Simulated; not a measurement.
# BeSe (triplet): one geometry, many settings

What do other methods and options give for BeSe (triplet) at this geometry, and how long do they take?

Program: an electronic-structure code, Gaussian basis. Level of theory: the settings change from run to run. These are calculated values, not measurements.

20 further runs of the same task are left out: 9 for a known fault of the program, 6 that didn't finish, 5 set aside as unsound or not needed. Runs told in other sessions of the task aren't counted.

**1. What is computed**

The geometry is a PBE0/def2-TZVPD stationary point (not a proven minimum) of the parent state, kept for this charge and spin. No spin-orbit coupling is included. The filled d shell of Se may be among the frozen orbitals whatever the setting's name suggests.

2 atoms, charge 0, spin multiplicity 3.

Atoms are counted from 1 here; the program's logs count them from 0.

Bond lengths: Se1–Be2 1.949 Å.

**2. MP2 on UHF/aug-cc-pVDZ**

The input, in.yaml:

```yaml
crystal:
  periodic: [false, false, false]
  atoms:
    - {symbol: Se, position_ang: [0.000000, 0.000000, 0.000000]}
    - {symbol: Be, position_ang: [0.000000, 0.000000, 1.948600]}
basis:
  gaussian: {orbitals: aug-cc-pVDZ, fitting: {mean_field: def2-universal-jkfit}}
magnetization: {spin_polarized: true, initial_magnetization: 2}
correlation: {method: mp2, electrons: outside_noble_gas}
output: {forces: true}
```

Started as:

```sh
dft run in.yaml --threads 1 --pin off --events-out ev --progress --plain --max-ram 2393MiB
```

Standard output:

```text
Functional definition: HF
  name "HF"
  cite "Fock, Z. Phys. 61, 126 (1930) doi:10.1007/BF01340294"
  parent pbe
  exchange = exact_x
  correlation = 0
317 factors; integrals over basis functions are off by at most 5.3e-1 eV
mean field evaluation 1: about -65698.9967 eV, gradient 6.9e0 eV
mean field evaluation 2: about -65699.8303 eV, gradient 3.3e0 eV
mean field evaluation 4: about -65700.1521 eV, gradient 5.5e-1 eV
mean field evaluation 8: about -65699.1786 eV, gradient 7.3e0 eV
mean field -65700.16124636 eV, -2414.4363926351 hartree, gradient 1.0e-6 eV, S^2 2.008066; 2 other end points of the search recorded, 0 dependent functions left out
15 core orbitals not correlated: weight in the atoms' cores, before any rotation towards them, 1.000 or more for the frozen orbitals, at most 0.000 for the correlated occupied ones
reference -65700.16124636 eV, -2414.4363926351 hartree; 5, 3 occupied and 39, 41 virtual orbitals, 317 factors
second order -3.02369208 eV of doubles, -0.00000000 eV of singles
the calculation of the forces begins
mean field evaluation 16: about -65700.1612 eV, gradient 1.0e-6 eV
Total energy: -65703.18493844 eV, -2414.5475112694 hartree
Atom 0 at     0.000000     0.000000     0.000000 Å, force    -0.000000     0.000000    -1.926496 eV/Å
Atom 1 at     0.000000     0.000000     1.948600 Å, force     0.000000    -0.000000     1.926496 eV/Å
Dipole moment:    -0.000000     0.000000     0.044038 e Å
```

Wall time 0.69 s (1 thread of AMD EPYC 9B14, shared host).

From the report: ⟨S²⟩ of the determinant 2.008 (pure triplet: 2.00).

**3. HF (ROHF)/aug-cc-pVDZ**

The input, in.yaml:

```yaml
crystal:
  periodic: [false, false, false]
  atoms:
    - {symbol: Se, position_ang: [0.000000, 0.000000, 0.000000]}
    - {symbol: Be, position_ang: [0.000000, 0.000000, 1.948600]}
basis:
  gaussian: {orbitals: aug-cc-pVDZ}
magnetization: {spin_polarized: false, initial_magnetization: 2}
hamiltonian: {xc: hf}
scf: {lower_state_search: off}
output: {orbitals: {seedname: orbitals}}
```

Launched as before.

Standard output:

```text
Functional definition: HF
  name "HF"
  cite "Fock, Z. Phys. 61, 126 (1930) doi:10.1007/BF01340294"
  parent pbe
  exchange = exact_x
  correlation = 0
these checks for a lower state are left out or cut short: stability, starts, cluster_reference, orbital_swaps, neighbouring_geometries, increment
619 factors; integrals over basis functions are off by at most 7.7e-4 eV
mean field evaluation 1: about -65698.9982 eV, gradient 7.0e0 eV
mean field evaluation 2: about -65699.0386 eV, gradient 7.2e0 eV
mean field evaluation 4: about -65700.0345 eV, gradient 1.2e0 eV
mean field evaluation 8: about -65700.0678 eV, gradient 4.0e-1 eV
mean field evaluation 16: about -65700.0689 eV, gradient 2.6e-6 eV
mean field -65700.06892550 eV, -2414.4329999059 hartree, gradient 2.5e-6 eV, S^2 2.000000; 0 other end points of the search recorded, 0 dependent functions left out
reference -65700.06892550 eV, -2414.4329999059 hartree; 20, 18 occupied and 39, 41 virtual orbitals, 619 factors
Total energy: -65700.06892550 eV, -2414.4329999059 hartree
Checks for a lower state left out: stability, starts, cluster_reference, orbital_swaps, neighbouring_geometries, increment
```

Wall time 0.51 s (1 thread of AMD EPYC 9B14, shared host).

**4. MRCISD+Q(6,7)/STO-3G**

The input, in.yaml:

```yaml
crystal:
  periodic: [false, false, false]
  atoms:
    - {symbol: Se, position_ang: [0.000000, 0.000000, 0.000000]}
    - {symbol: Be, position_ang: [0.000000, 0.000000, 1.948600]}
basis:
  gaussian: {orbitals: STO-3G}
magnetization: {spin_polarized: false, initial_magnetization: 2}
correlation: {method: fic_mrcisd_q, electrons: outside_noble_gas, active_space: {window: {electrons: 6, orbitals: 7}}}
```

Same command.

Standard output (excerpt; [...] marks lines left out):

```text
Functional definition: HF
  name "HF"
  cite "Fock, Z. Phys. 61, 126 (1930) doi:10.1007/BF01340294"
  parent pbe
[...]
232 factors; integrals over basis functions are off by at most 6.3e-4 eV
[...]
a density is far from that of the atoms, so the factors are made again for it
240 factors; integrals over basis functions are off by at most 2.1e-5 eV
[...]
mean field -64980.21983046 eV, -2387.9790335945 hartree, gradient 3.0e-6 eV, S^2 2.000000; 3 other end points of the search recorded, 0 dependent functions left out
reference -64980.21983046 eV, -2387.9790335945 hartree; 20, 18 occupied and 3, 5 virtual orbitals, 240 factors
state -64981.01522834 eV, -2388.0082639274 hartree
contracted CI cycle   1: correlation 0.00000000 eV, 0.0000000000 hartree, residual 1.56e0 eV
contracted CI cycle   2: correlation -0.07478435 eV, -0.0027482742 hartree, residual 3.55e-1 eV
contracted CI cycle   3: correlation -0.07816861 eV, -0.0028726433 hartree, residual 8.74e-2 eV
contracted CI cycle   4: correlation -0.07836174 eV, -0.0028797408 hartree, residual 1.71e-2 eV
contracted CI cycle   5: correlation -0.07836858 eV, -0.0028799923 hartree, residual 2.75e-3 eV
contracted CI cycle   6: correlation -0.07836876 eV, -0.0028799989 hartree, residual 4.31e-4 eV
state -64981.01522834 eV, -2388.0082639274 hartree; corrected -64981.09381609 eV, -2388.0111519741 hartree
Total energy: -64981.09381609 eV, -2388.0111519741 hartree
```

It took 1.4 s on 1 thread of AMD EPYC 9B14, shared host.

From the report: 304 determinants; active occupations 1.97, 1.97, 1.00, 0.99, 0.04, 0.02, 0.02.

**5. CCSDT/def2-SVP**

The input, in.yaml:

```yaml
crystal:
  periodic: [false, false, false]
  atoms:
    - {symbol: Se, position_ang: [0.000000, 0.000000, 0.000000]}
    - {symbol: Be, position_ang: [0.000000, 0.000000, 1.948600]}
basis:
  gaussian: {orbitals: def2-SVP}
magnetization: {spin_polarized: true, initial_magnetization: 2}
hamiltonian: {xc: {name: r2SCAN}}
correlation: {method: ccsdt, electrons: valence}
```

Launched as before.

Standard output (excerpt; [...] marks lines left out):

```text
Functional definition: r2SCAN
  name "r2SCAN"
  cite "Furness, Kaplan, Ning, Perdew & Sun, J. Phys. Chem. Lett. 11, 8208 (2020) doi:10.1021/acs.jpclett.0c02405"
  cite "Furness, Kaplan, Ning, Perdew & Sun, J. Phys. Chem. Lett. 11, 9248 (2020) doi:10.1021/acs.jpclett.0c03077"
  parent r2scan
[...]
680 factors; integrals over basis functions are off by at most 2.1e-7 eV
[...]
mean field -65740.32083621 eV, -2415.9122303407 hartree, gradient 1.0e-5 eV, S^2 2.003847; 2 other end points of the search recorded, 0 dependent functions left out
9 core orbitals not correlated: weight in the atoms' cores, before any rotation towards them, 1.000 or more for the frozen orbitals, at most 0.000 for the correlated occupied ones
reference -65691.96967704 eV, -2414.1353580148 hartree; 11, 9 occupied and 21, 23 virtual orbitals, 680 factors
second order -6.21742802 eV of doubles, -0.22452000 eV of singles
cycle   1  -6.28328166 eV  change    1.5e-1 eV  update   6.1e-2
[...]
cycle  16  -6.64651868 eV  change   1.6e-10 eV  update   9.9e-7
Total energy: -65698.61619572 eV, -2414.3796130710 hartree
```

It took 12 s on 1 thread of AMD EPYC 9B14, shared host; peak memory 0.31 GiB.

From the report: ⟨S²⟩ of the determinant 2.004 (pure triplet: 2.00); correlation -6.6465 eV; T1 0.009; largest double amplitude 0.05. The orbitals are Kohn-Sham ones, so correlation energy and T1 don't compare with those on Hartree-Fock orbitals.

**6. BCCD/def2-SVP**

The input, in.yaml:

```yaml
crystal:
  periodic: [false, false, false]
  atoms:
    - {symbol: Se, position_ang: [0.000000, 0.000000, 0.000000]}
    - {symbol: Be, position_ang: [0.000000, 0.000000, 1.948600]}
basis:
  gaussian: {orbitals: def2-SVP, point_charges: [{charge: 0.50, position_ang: [4.548, 0.528, 0.561]}]}
magnetization: {spin_polarized: false, initial_magnetization: 2}
hamiltonian: {xc: {name: PBE0}}
correlation: {method: bccd, electrons: all}
output: {forces: true}
```

Same command.

Standard output (excerpt; [...] marks lines left out):

```text
Functional definition: PBE0
  name "PBE0"
  cite "Adamo & Barone, J. Chem. Phys. 110, 6158 (1999) doi:10.1063/1.478522"
  cite "Perdew, Burke & Ernzerhof, Phys. Rev. Lett. 77, 3865 (1996) doi:10.1103/PhysRevLett.77.3865"
  parent pbe
[...]
435 factors; integrals over basis functions are off by at most 2.6e-4 eV
[...]
mean field -65732.27319740 eV, -2415.6164850693 hartree, gradient 8.6e-6 eV, S^2 2.000000; 2 other end points of the search recorded, 0 dependent functions left out
[...]
reference -65691.99107878 eV, -2414.1361445144 hartree; 20, 18 occupied and 21, 23 virtual orbitals, 435 factors
second order -7.22330153 eV of doubles, -0.24774384 eV of singles
cycle   1  -7.10714695 eV  change    3.6e-1 eV  update   5.7e-2
[...]
cycle  17  -7.34389690 eV  change    8.9e-9 eV  update   3.7e-8
[...]
Total energy: -65699.33497568 eV, -2414.4060277477 hartree
Atom 0 at     0.000000     0.000000     0.000000 Å, force     0.046831     0.005437    -2.178882 eV/Å
Atom 1 at     0.000000     0.000000     1.948600 Å, force    -0.016780    -0.001948     2.189779 eV/Å
Dipole moment:    -0.120249    -0.013960     0.028299 e Å
```

It took 16 s on 1 thread of AMD EPYC 9B14, shared host; peak memory 0.31 GiB.

From the report: correlation -7.3439 eV; largest double amplitude 0.04.

**7. The runs in one table**

Where basis and cores are those of an earlier UCCSDT(Q)/aug-cc-pVDZ run (-65703.8591 eV), and the records show the same count of frozen orbitals and kind of state, the miss against it is given; a blank cell means that this couldn't be shown.

```
                                                  level         correlated  functions  energy (eV)  from UCCSDT(Q) (meV)    time
                                 MP2 on UHF/aug-cc-pVDZ  outside noble gas         59  -65703.1849                 674.2  0.69 s
                                  HF (ROHF)/aug-cc-pVDZ                            59  -65700.0689                3790.2  0.51 s
                                   MRCISD+Q(6,7)/STO-3G  outside noble gas         23  -64981.0938                         1.4 s
                    CCSDT/def2-SVP (on r2SCAN orbitals)            valence         41  -65698.6162                          12 s
BCCD/def2-SVP (beside a point charge, on PBE0 orbitals)                all         41  -65699.3350                          16 s
```

**8. Summary of results**

| quantity | value |
| --- | --- |
| runs | 5 |
| quickest | HF (ROHF)/aug-cc-pVDZ, 0.51 s |
| slowest | BCCD/def2-SVP (beside a point charge, on PBE0 orbitals), 16 s |

Total energies in different bases, with other cores or another treatment of relativity can't be set against each other. «valence» and «outside noble gas» are the program's key words; the logs give how many orbitals each freezes, and for Ga to Kr the 3d shell needn't follow the word's plain sense. BCCD/def2-SVP (beside a point charge, on PBE0 orbitals) took 31 times as long as HF (ROHF)/aug-cc-pVDZ; the jobs differ in more than the method. Hartree-Fock, CASSCF and CASCI lack dynamic correlation by design.
